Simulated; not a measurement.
# GaPt3: what a guessed cell relaxes into, part 2 of 2

The task: take a trial cell of GaPt3 to zero force and stress.

DFT PBE, scalar-relativistic, plane waves, PAW. The steps go on from the part before.

### Step 4. Relaxation on the finer mesh

The end of the coarse run is made exact in the group found at a tolerance of 0.06 Å and reduced to its primitive cell.

Contents of input.yaml:

```yaml
crystal:
  lattice:
    - [0.0, 3.1489751197, 3.1489751197]
    - [3.1489751197, 0.0, 3.1489751197]
    - [3.1489751197, 3.1489751197, 0.0]
  atoms:
    - { symbol: Ga, position: [0.0, 0.0, 0.0] }
    - { symbol: Pt, position: [0.5, 0.5, 0.5] }
    - { symbol: Pt, position: [0.25, 0.25, 0.25] }
    - { symbol: Pt, position: [0.75, 0.75, 0.75] }
basis:
  ecutwfc: 420
kpoints:
  mp_grid: { grid: [12, 12, 12] }
hamiltonian:
  xc: pbe
scf:
  occupations: { method: gaussian, width: 0.1 }
output:
  forces: true
  stress: true
  eigenvalues: true
relax:
  adjacent_minimum: "off"
  f_tol: 0.01
  max_steps: 80
  cell: { stress_tol: 0.05 }
```

On the command line:

```bash
dft run input.yaml --threads 1 --pin off --max-ram 2560MiB --backend cpu --events-out ev --progress --plain --runs-dir out
```

What it wrote:

```text
Warning: RAYON_NUM_THREADS=1 ignored (pool sized by the plan → 1); use --threads N
Engine: dft, x86_64-unknown-linux-gnu
Pseudopotentials: kind: paw
Pseudopotential: Ga, paw, valence charge 13, recommended cutoff 420 eV (normal), Ga.paw
Pseudopotential: Pt, paw, valence charge 18, recommended cutoff 420 eV (normal), Pt.paw
Functional definition: PBE
  parameter kappa = 0.804
  parameter beta = 0.06672455060314922
  exchange = pbe_x(kappa = kappa, mu = beta*pi^2/3)
  correlation = pbe_c(beta = beta)
Crystal: 4 atoms, lattice volume = 62.451 Å³
Basis set: ecut = 420 eV, 1243 PW (Γ), exchange–correlation on 60×60×60 points (8 copies of the dense FFT grid, shifted against one another)
Bands: 41, of which v1, the nominal top of the filled ones, is band 34 counted from 1 (33 counted from 0)
Symmetry: 48 space group operations
Space group: Fm-3m (ITA 225), of the structure as read, at distance tolerance 4.0e-5 Å
k-points: 72 of 1728
Non-local potential: Ga, projectors of the file, l = 0: 2, l = 1: 2, l = 2: 3, l = 3: 1
Non-local potential: Pt, projectors of the file, l = 0: 3, l = 1: 2, l = 2: 2, l = 3: 1
PAW form: soft (Blöchl's): semilocal exchange-correlation on the pseudo side does not see the compensation charge
PAW one-centre angular grid: Ga, 590 points (default); XC on 64 Gauss nodes
PAW one-centre angular grid: Pt, 590 points (default); XC on 64 Gauss nodes
Initial density: superposition of atomic densities (neutral atoms: chi_scale 0, normalization atom), corrected by the library's trained network
Initial wavefunctions: pseudopotential atomic-orbital guess
Functional: x = pbe(κ = 0.804, μ = 0.2195149727645171), c = pbe(β = 0.06672455060314922)
SCF iter   1: F=—  HF=-41353.089954 eV  |F-HF|=—  |Δ(HF+E_count)|=         —  Δρ=4.15e-3  dr2=8.25e-3  ethr=1.77e-3  ⟨swp⟩=5.2  Hψ=9870  notcnv=0  defer=6
preconditioner: auto → Kerker (q_TF=auto, 2.760 Å⁻¹)  [metal: Δε(μ)=0.064 eV  Ē_g=11.369 eV  σ=0.100 eV  W_gap=0.32  n_scr=14 (ndim 8)  ℏωp=30.8 eV  f_vac=0.000  D(μ)=2.00/eV (n_scr^D=14)]
SCF iter   2: F=—  HF=-41353.093119 eV  |F-HF|=—  |Δ(HF+E_count)|=   3.16e-3  Δρ=2.34e-3  dr2=2.44e-3  ethr=1.23e-5  ⟨swp⟩=2.0  Hψ=4539  notcnv=0  defer=6
SCF iter   3: F=—  HF=-41353.093236 eV  |F-HF|=—  |Δ(HF+E_count)|=   1.17e-4  Δρ=3.85e-4  dr2=7.61e-5  ethr=3.63e-6  ⟨swp⟩=2.4  Hψ=3781  notcnv=0  defer=6
SCF iter   4: F=—  HF=-41353.093218 eV  |F-HF|=—  |Δ(HF+E_count)|=   1.84e-5  Δρ=1.79e-4  dr2=1.15e-5  ethr=1.14e-7  ⟨swp⟩=2.1  Hψ=3891  notcnv=0  defer=6
SCF iter   5: F=—  HF=-41353.093210 eV  |F-HF|=—  |Δ(HF+E_count)|=   7.30e-6  Δρ=6.66e-5  dr2=1.51e-6  ethr=1.72e-8  ⟨swp⟩=2.1  Hψ=3492  notcnv=0  defer=6
SCF iter   6: F=-41353.093211 eV  HF=-41353.093211 eV  |F-HF|=2.19e-8  |Δ(HF+E_count)|=   2.63e-7  Δρ=1.34e-5  dr2=9.28e-8  ethr=1.49e-10  ⟨swp⟩=5.9  Hψ=12839  notcnv=0
SCF 1 converged in 6 iterations: F = -41353.093211 eV  dr2 = 9.28e-8
relax step   1: F+E_penalty+E_count = -41353.09321062 eV  Δ(F+E_penalty+E_count) = +0.000e0 eV  max|allowed force component| = 4.626e-17 eV/Å  Δτ_max = 0.0000 Å  P = +0.149 GPa  Ω = 62.451 Å³  (6 SCF iters, dr2 threshold 1.00e-7 eV, accepted)
Crystal: 4 atoms, lattice volume = 62.564 Å³
Initial density: handed on by an earlier stage of this run
Initial wavefunctions: those handed on with the density
iter 1 solved again at ethr=2.36e-8 eV; its pass at ethr=3.10e-3 eV (dr2=1.58e-5 eV) is discarded
SCF iter   1: F=—  HF=-41353.093139 eV  |F-HF|=—  |Δ(HF+E_count)|=         —  Δρ=1.54e-4  dr2=1.99e-5  ethr=2.36e-8  ⟨swp⟩=2.0  Hψ=12018  notcnv=0
preconditioner: auto → Kerker (q_TF=auto, 2.760 Å⁻¹)  [metal: Δε(μ)=0.002 eV  Ē_g=11.342 eV  σ=0.100 eV  W_gap=0.01  n_scr=14 (ndim 8)  ℏωp=30.8 eV  f_vac=0.000  D(μ)=2.00/eV (n_scr^D=14)]
SCF iter   2: F=—  HF=-41353.093136 eV  |F-HF|=—  |Δ(HF+E_count)|=   2.50e-6  Δρ=8.68e-5  dr2=6.52e-6  ethr=2.36e-8  ⟨swp⟩=1.0  Hψ=2952  notcnv=0
SCF iter   3: F=—  HF=-41353.093135 eV  |F-HF|=—  |Δ(HF+E_count)|=   1.22e-6  Δρ=3.09e-5  dr2=8.29e-7  ethr=9.73e-9  ⟨swp⟩=2.0  Hψ=3358  notcnv=0
SCF iter   4: F=—  HF=-41353.093134 eV  |F-HF|=—  |Δ(HF+E_count)|=   4.30e-7  Δρ=1.05e-5  dr2=1.06e-7  ethr=1.24e-9  ⟨swp⟩=2.0  Hψ=3524  notcnv=0
iter 5 did not close the SCF: its close was put off for the readings that it lacked (scf_convergence_deferred on its scf_iter line)
SCF iter   5: F=-41353.093134 eV  HF=-41353.093134 eV  |F-HF|=3.93e-9  |Δ(HF+E_count)|=   2.96e-8  Δρ=3.98e-6  dr2=8.75e-9  ethr=1.58e-10  ⟨swp⟩=2.0  Hψ=3593  notcnv=0
SCF iter   6: F=-41353.093134 eV  HF=-41353.093134 eV  |F-HF|=6.55e-11  |Δ(HF+E_count)|=   1.78e-9  Δρ=6.47e-7  dr2=2.20e-10  ethr=1.31e-11  ⟨swp⟩=2.0  Hψ=9071  notcnv=0
SCF 2 converged in 6 iterations: F = -41353.093134 eV  dr2 = 2.20e-10
relax step   2: F+E_penalty+E_count = -41353.09313441 eV  Δ(F+E_penalty+E_count) = +7.622e-5 eV  max|allowed force component| = 3.238e-16 eV/Å  Δτ_max = 0.0000 Å  P = -0.218 GPa  Ω = 62.564 Å³  energy of the carried Pulay correction = -5.174e-5 eV  (6 SCF iters, dr2 threshold 5.55e-8 eV, rejected (line search))
Crystal: 4 atoms, lattice volume = 62.497 Å³
iter 1 solved again at ethr=9.06e-9 eV; its pass at ethr=3.10e-3 eV (dr2=6.07e-6 eV) is discarded
SCF iter   1: F=—  HF=-41353.093212 eV  |F-HF|=—  |Δ(HF+E_count)|=         —  Δρ=9.10e-5  dr2=7.41e-6  ethr=9.06e-9  ⟨swp⟩=2.0  Hψ=12021  notcnv=0
preconditioner: auto → Kerker (q_TF=auto, 2.760 Å⁻¹)  [metal: Δε(μ)=0.004 eV  Ē_g=11.352 eV  σ=0.100 eV  W_gap=0.02  n_scr=14 (ndim 8)  ℏωp=30.8 eV  f_vac=0.000  D(μ)=2.00/eV (n_scr^D=14)]
SCF iter   2: F=—  HF=-41353.093212 eV  |F-HF|=—  |Δ(HF+E_count)|=   5.82e-7  Δρ=5.16e-5  dr2=2.46e-6  ethr=9.06e-9  ⟨swp⟩=1.0  Hψ=2952  notcnv=0
SCF iter   3: F=—  HF=-41353.093211 eV  |F-HF|=—  |Δ(HF+E_count)|=   4.75e-7  Δρ=1.90e-5  dr2=3.24e-7  ethr=3.67e-9  ⟨swp⟩=2.0  Hψ=3342  notcnv=0
SCF iter   4: F=—  HF=-41353.093211 eV  |F-HF|=—  |Δ(HF+E_count)|=   1.65e-7  Δρ=6.48e-6  dr2=4.07e-8  ethr=4.84e-10  ⟨swp⟩=2.0  Hψ=3519  notcnv=0
SCF iter   5: F=—  HF=-41353.093211 eV  |F-HF|=—  |Δ(HF+E_count)|=   1.21e-8  Δρ=2.46e-6  dr2=3.23e-9  ethr=6.07e-11  ⟨swp⟩=2.0  Hψ=3641  notcnv=0
SCF iter   6: F=—  HF=-41353.093211 eV  |F-HF|=—  |Δ(HF+E_count)|=  6.04e-10  Δρ=3.92e-7  dr2=7.48e-11  ethr=4.82e-12  ⟨swp⟩=2.2  Hψ=4190  notcnv=0
SCF iter   7: F=-41353.093211 eV  HF=-41353.093211 eV  |F-HF|=2.18e-11  |Δ(HF+E_count)|=  1.46e-11  Δρ=9.39e-8  dr2=4.59e-12  ethr=1.00e-12  ⟨swp⟩=4.0  Hψ=10032  notcnv=0
SCF 3 converged in 7 iterations: F = -41353.093211 eV  dr2 = 4.59e-12
relax step   3: F+E_penalty+E_count = -41353.09321095 eV  Δ(F+E_penalty+E_count) = -3.307e-7 eV  max|allowed force component| = 3.099e-16 eV/Å  Δτ_max = 0.0000 Å  P = -0.000 GPa  Ω = 62.497 Å³  energy of the carried Pulay correction = -2.100e-5 eV  (7 SCF iters, accepted)
Initial wavefunctions: pseudopotential atomic-orbital guess (no wavefunctions were taken with the density)
iter 1 solved again at ethr=8.13e-9 eV; its pass at ethr=3.10e-3 eV (dr2=5.45e-6 eV) is discarded
SCF iter   1: F=—  HF=-41353.093235 eV  |F-HF|=—  |Δ(HF+E_count)|=         —  Δρ=2.28e-6  dr2=6.19e-10  ethr=8.13e-9  ⟨swp⟩=3.7  Hψ=18392  notcnv=0
preconditioner: auto → Kerker (q_TF=auto, 2.760 Å⁻¹)  [metal: Δε(μ)=0.003 eV  Ē_g=11.351 eV  σ=0.100 eV  W_gap=0.02  n_scr=14 (ndim 8)  ℏωp=30.8 eV  f_vac=0.000  D(μ)=2.00/eV (n_scr^D=14)]
SCF iter   2: F=—  HF=-41353.093235 eV  |F-HF|=—  |Δ(HF+E_count)|=   5.23e-7  Δρ=1.42e-6  dr2=3.85e-10  ethr=1.00e-12  ⟨swp⟩=3.0  Hψ=6327  notcnv=0
SCF iter   3: F=—  HF=-41353.093235 eV  |F-HF|=—  |Δ(HF+E_count)|=  1.46e-11  Δρ=4.86e-7  dr2=4.56e-11  ethr=1.00e-12  ⟨swp⟩=2.0  Hψ=3314  notcnv=0
iter 4 did not close the SCF: its close was put off for the readings that it lacked (scf_convergence_deferred on its scf_iter line)
SCF iter   4: F=-41353.093235 eV  HF=-41353.093235 eV  |F-HF|=1.46e-11  |Δ(HF+E_count)|=  4.37e-11  Δρ=8.19e-8  dr2=3.70e-12  ethr=1.00e-12  ⟨swp⟩=1.0  Hψ=2952  notcnv=0
iter 5 did not close the SCF: its close was put off for the readings that it lacked (scf_convergence_deferred on its scf_iter line)
SCF iter   5: F=-41353.093235 eV  HF=-41353.093235 eV  |F-HF|=1.46e-11  |Δ(HF+E_count)|=  7.28e-12  Δρ=2.46e-8  dr2=5.62e-13  ethr=1.00e-12  ⟨swp⟩=1.0  Hψ=2952  notcnv=0
iter 6 did not close the SCF: its close was put off for the readings that it lacked (scf_convergence_deferred on its scf_iter line)
SCF iter   6: F=-41353.093235 eV  HF=-41353.093235 eV  |F-HF|=1.46e-11  |Δ(HF+E_count)|=  2.18e-11  Δρ=8.76e-9  dr2=8.50e-14  ethr=1.00e-12  ⟨swp⟩=1.0  Hψ=2952  notcnv=0
iter 7 did not close the SCF: its close was put off for the readings that it lacked (scf_convergence_deferred on its scf_iter line)
SCF iter   7: F=-41353.093235 eV  HF=-41353.093235 eV  |F-HF|=7.28e-12  |Δ(HF+E_count)|=  7.28e-12  Δρ=3.33e-9  dr2=1.01e-14  ethr=1.00e-12  ⟨swp⟩=1.0  Hψ=2952  notcnv=0
SCF iter   8: F=-41353.093235 eV  HF=-41353.093235 eV  |F-HF|=7.28e-12  |Δ(HF+E_count)|=  7.28e-12  Δρ=1.03e-9  dr2=9.85e-16  ethr=1.00e-12  ⟨swp⟩=1.0  Hψ=6192  notcnv=0
SCF 4 converged in 8 iterations: F = -41353.093235 eV  dr2 = 9.85e-16
relax step   4: F+E_penalty+E_count = -41353.09323507 eV  Δ(F+E_penalty+E_count) = -2.412e-5 eV  max|allowed force component| = 2.660e-16 eV/Å  Δτ_max = 0.0000 Å  P = -0.001 GPa  Ω = 62.497 Å³  stress off target by 6.75e-4 GPa  SCF on the basis re-selected at this cell (its energy is not comparable with the rows above)  (8 SCF iters)
basis re-selected at this cell: Δ(F+E_penalty+E_count) = -2.412e-5 eV, ΔP = -0.000 GPa vs the last step (what re-selecting the basis moved, of the pressure what is left beyond the Pulay correction that the steps carried, after the strain that the cell walked since its last selection, with what the two solves' SCF thresholds leave and, on support functions, any second-order correction that the steps lacked; it is no measure of the basis error at this ecutwfc). This SCF's stress stands 6.75e-4 GPa from its target on what of the cell is left free (relax.cell.stress_tol is 5.00e-2 GPa) and its largest allowed force component is 2.66e-16 eV/Å (relax.f_tol is 1.00e-2 eV/Å): within both
SCF converged after 8 iterations
Free energy (F): -41353.093235 eV
Harris-Foulkes:  -41353.093235 eV  (|F-HF|=7.28e-12)
Internal energy: -41353.083252 eV  (E = F + TS)
E sigma→0 (E₀):  -41353.088244 eV
Entropy (-TS):   -0.009983 eV (-2.496 meV/atom)
Fermi energy:    19.721892 eV
--- Per-component energies (eV) ---
  E_band       = -469.596996
  E_kinetic    = 2031.833219
  E_local      = -6298.494980  (includes V_loc(G=0)·N_el)
  E_nonlocal   = 1028.010042
  E_hartree    = 2509.168596
  E_xc         = -854.049881
  E_vxc        = -966.154552  (∫ρ·V_xc dr)
  E_paw        = -30354.861344  (= ΣΔE_a)
  E_vpaw       = -1283.128378  (= ΣTr[D̂ρ^β])
  E_aug_tail   = 0.000460  (compensation charges beyond the density's cutoff)
  E_ewald      = -9414.689366
  E_smearing   = -0.009983  (= −TS)
  E_closure    = 0.000000  (closes the sum)
  Σ components = -41353.093235   (vs F -41353.093235, Δ=0.00e0)
--- Forces (eV/Å), atoms counted from 1 ---
  atom   1  Ga    -0.00000000    -0.00000000    -0.00000000
  atom   2  Pt     0.00000000    -0.00000000     0.00000000
  atom   3  Pt    -0.00000000    -0.00000000    -0.00000000
  atom   4  Pt     0.00000000     0.00000000     0.00000000
  max |Σ_I F_I| component: 1.85e-17 eV/Å
--- Stress (GPa, compression-positive) ---
       -0.000675       0.000000       0.000000
        0.000000      -0.000675       0.000000
        0.000000       0.000000      -0.000675
  P = ⅓ Tr σ = -0.0007 GPa (-0.007 kbar)
--- Band table (eV; the first three rows and the last of 72) ---
  k-point 0: bands = ["-78.3660", "-78.3596", "-78.1349", "-32.6430", "-32.6430", "-32.6430", "-32.6398", "-32.6398", "-32.6398", "-32.3449", "-32.3449", "-32.3449", "4.8140", "4.8140", "4.8140", "4.8355", "4.8355", "9.1643", "14.4015", "14.4015", "14.7300", "14.7300", "14.7300", "15.8421", "15.8421", "15.8421", "18.6077", "18.6077", "18.6077", "18.8672", "18.8672", "19.0032", "19.0032", "20.6711", "24.5499", "24.5499", "24.5499", "24.5759", "26.5331", "26.5331", "26.5331"]
  k-point 1: bands = ["-78.3658", "-78.3596", "-78.1350", "-32.6562", "-32.6501", "-32.6501", "-32.6333", "-32.6333", "-32.6248", "-32.3467", "-32.3441", "-32.3441", "4.8131", "4.8141", "4.8141", "4.8364", "4.8364", "9.2615", "14.3683", "14.3683", "14.6125", "14.8323", "14.8323", "15.8362", "15.8362", "15.8788", "18.3577", "18.4587", "18.4587", "18.8464", "18.8464", "19.0661", "19.0661", "20.8309", "24.2636", "24.5808", "24.5808", "24.5982", "26.1674", "26.3696", "26.3696"]
  k-point 2: bands = ["-78.3653", "-78.3599", "-78.1352", "-32.6660", "-32.6587", "-32.6587", "-32.6268", "-32.6268", "-32.6108", "-32.3513", "-32.3421", "-32.3421", "4.8107", "4.8142", "4.8142", "4.8387", "4.8387", "9.5477", "14.3516", "14.3516", "14.3651", "15.0313", "15.0313", "15.8381", "15.8381", "15.8522", "17.8037", "18.1426", "18.1426", "18.7993", "18.7993", "19.1272", "19.1272", "21.2653", "23.1773", "24.6571", "24.6571", "24.7274", "26.0290", "26.0290", "26.1057"]
  k-point 71: bands = ["-78.3619", "-78.3619", "-78.1367", "-32.7199", "-32.6602", "-32.6602", "-32.6476", "-32.5839", "-32.5838", "-32.3528", "-32.3528", "-32.3241", "4.8035", "4.8035", "4.8176", "4.8384", "4.8523", "12.0542", "13.6447", "13.6447", "14.3258", "15.4515", "15.8138", "15.9991", "15.9991", "16.4238", "16.4238", "17.5108", "17.6809", "18.2443", "18.6950", "18.6950", "18.7717", "19.6036", "19.6036", "19.8064", "25.9690", "26.9956", "26.9956", "27.1757", "31.6444"]
--- Relaxed structure (3 steps of the walk, 2 accepted, 1 SCFs on fresh bases) ---
  F+E_penalty+E_count = -41353.09323507 eV   max|allowed force component| = 2.660e-16 eV/Å   (the final SCF, on the basis selected at the relaxed cell)
  cell:  # Å, volume = 62.4966 Å³
    - [6.369215041119488e-36, 3.1497455694179832, 3.1497455694179832]
    - [3.1497455694179832, 5.09537203289559e-35, 3.1497455694179832]
    - [3.1497455694179832, 3.1497455694179832, 1.9107645123358462e-35]
  atoms:
    - { symbol: Ga, position: [1.970993715864282e-36, -7.147340848437146e-36, 4.75825755648044e-36] }
    - { symbol: Pt, position: [0.5, 0.5, 0.5] }
    - { symbol: Pt, position: [0.25, 0.25, 0.25] }
    - { symbol: Pt, position: [0.75, 0.75, 0.75] }
```

Run time: 74 s. Hardware: 1 thread of Intel Xeon at 2.50GHz (Skylake/Cascade Lake), shared host; peak memory 0.46 GiB.

The steps of the relaxation:

| step | E - E(step 1) (eV/cell) | largest force component (eV/Å) | pressure (GPa) | volume (Å³) |
| --- | --- | --- | --- | --- |
| 1 | 0.0000 | 0.0000 | 0.15 | 62.45 |
| 2 | 0.0001 | 0.0000 | -0.22 | 62.56 |
| 3 | 0.0000 | 0.0000 | 0.00 | 62.50 |
| 4 | 0.0000 | 0.0000 | 0.00 | 62.50 |

Step 1 is the start. Step 4 repeats the geometry before it on a plane-wave basis chosen anew for that cell, so its energy need not be comparable with the rows above. Step 2 was tried and not accepted.

Lengths and angles in the start's conventional setting:

|  | before | after | change |
| --- | --- | --- | --- |
| a (Å) | 6.298 | 6.299 | 0.0 % |
| b (Å) | 6.298 | 6.299 | 0.0 % |
| c (Å) | 6.298 | 6.299 | 0.0 % |
| volume (Å³/atom) | 15.61 | 15.62 | +0.1 % |
| shortest distance (Å) | 2.727 | 2.728 | 0.0 % |
| space group (0.01 Å) | Fm-3m | Fm-3m | same |

Forces and stress were held to the start's 48 operations: a distortion of lower symmetry was not tested.

### Step 5. Changed: xc_grid 1, hubbard.sites [{species: Pt, l: d, u_eff: 8.0}], hubbard.double_counting fll

Contents of input.yaml:

```yaml
crystal:
  lattice:
    - [0.0, 3.1497455694, 3.1497455694]
    - [3.1497455694, 0.0, 3.1497455694]
    - [3.1497455694, 3.1497455694, 0.0]
  atoms:
    - { symbol: Ga, position: [0.0, 0.0, 0.0] }
    - { symbol: Pt, position: [0.5, 0.5, 0.5] }
    - { symbol: Pt, position: [0.25, 0.25, 0.25] }
    - { symbol: Pt, position: [0.75, 0.75, 0.75] }
basis:
  ecutwfc: 420
  xc_grid: 1
kpoints:
  mp_grid: { grid: [12, 12, 12] }
hamiltonian:
  xc: pbe
  hubbard: { sites: [{ species: Pt, l: d, u_eff: 8.0 }], double_counting: fll }
scf:
  occupations: { method: gaussian, width: 0.1 }
output:
  forces: true
  eigenvalues: true
  stress: true
```

On the command line:

```bash
dft run input.yaml --threads 1 --pin off --max-ram 2560MiB --backend cpu --events-out ev --progress --plain --runs-dir out
```

What it wrote (excerpt; [...] marks lines left out):

```text
Warning: RAYON_NUM_THREADS=1 ignored (pool sized by the plan → 1); use --threads N
Ga: projections on atomic orbitals take those of the free atom [Ar] 3d10 4s2 4p1, of charge +0.00 (hamiltonian.pseudopotentials.projection_atoms); the dataset's partial waves leave at most 1.1e-6 of an orbital's norm unspanned inside its sphere
Pt: projections on atomic orbitals take those of the free atom [Kr 4d10 4f14] 5s2 5p6 5d9 6s1, of charge +0.00 (hamiltonian.pseudopotentials.projection_atoms); the dataset's partial waves leave at most 9.1e-5 of an orbital's norm unspanned inside its sphere
[...]
[... 4 set-up lines as earlier in the session ...]
[...]
Crystal: 4 atoms, lattice volume = 62.497 Å³
Basis set: ecut = 420 eV, 1243 PW (Γ)
[...]
SCF iter   1: F=—  HF=-41344.445174 eV  |F-HF|=—  |Δ(HF+E_count)|=         —  Δρ=5.11e-2  dr2=9.01e-1  ethr=1.34e-3  ⟨swp⟩=1.2  Hψ=13028  notcnv=0
[...]
SCF iter   9: F=-41344.343868 eV  HF=-41344.343868 eV  |F-HF|=8.44e-10  |Δ(HF+E_count)|=   1.92e-8  Δρ=2.87e-6  dr2=4.07e-9  ethr=1.02e-10  ⟨swp⟩=2.0  Hψ=8839  notcnv=0
[...]
SCF converged after 9 iterations
Free energy (F): -41344.343868 eV
[...]
E sigma→0 (E₀):  -41344.340355 eV
Entropy (-TS):   -0.007028 eV (-1.757 meV/atom)
Fermi energy:    18.251476 eV
[...]
--- Forces (eV/Å), atoms counted from 1 ---
  atom   1  Ga    -0.00000000     0.00000000     0.00000000
  atom   2  Pt     0.00000000     0.00000000     0.00000000
  atom   3  Pt    -0.00000000    -0.00000000     0.00000000
  atom   4  Pt    -0.00000000     0.00000000     0.00000000
[...]
--- Stress (GPa, compression-positive) ---
        3.783070      -0.000000      -0.000000
        0.000000       3.783070      -0.000000
        0.000000       0.000000       3.783070
  P = ⅓ Tr σ = 3.7831 GPa (37.831 kbar)
--- Band table (eV; the first three rows and the last of 72) ---
[...]
Occupation matrices written to <dir>
```

It took 33 s on 1 thread of Intel Xeon at 2.50GHz (Skylake/Cascade Lake), shared host; peak memory 0.54 GiB.

```
    run     ending                                                   energy change  pressure (GPa)  gap (eV)  force (eV/Å)  cycles  time
 step 4  converged                                                               0             0.0      0.00          0.00       -  74 s
variant  converged  +2.19 eV/atom (Hubbard term changed: no physical gain or loss)             3.8      0.00          0.00       9  33 s
```

Changing the numerical grids, Hubbard U and double counting of the Hubbard term moves the energy by +2.19 eV/atom, and the pressure goes from 0.0 to 3.8 GPa. The U term adds an energy of its own, so the shift says nothing about which run is better.

### Step 6. What came out

This closing draws on all 2 parts. Changes of volume or cell count from the first structure of part 1.

| quantity | value |
| --- | --- |
| symmetry at the end (tolerance 0.05 Å) | space group Fm-3m (No. 225) |
| conventional cell | a = 6.299 Å, b = 6.299 Å, c = 6.299 Å, α = 90.00°, β = 90.00°, γ = 90.00° |
| volume | 15.62 Å³/atom |
| energy over the elements | -0.25 eV/atom |
| gap on the mesh | none (metal) |

In words: The space group Fm-3m (No. 225) is kept, and the volume per atom shrinks by 3.6 % from the first guess. It lies below the elements, which doesn't yet make it stable: competing phases were not computed in this session. No finished test with a distortion of lower symmetry is shown, so the end may be a saddle point. The runs treat Pt without spin-orbit coupling.
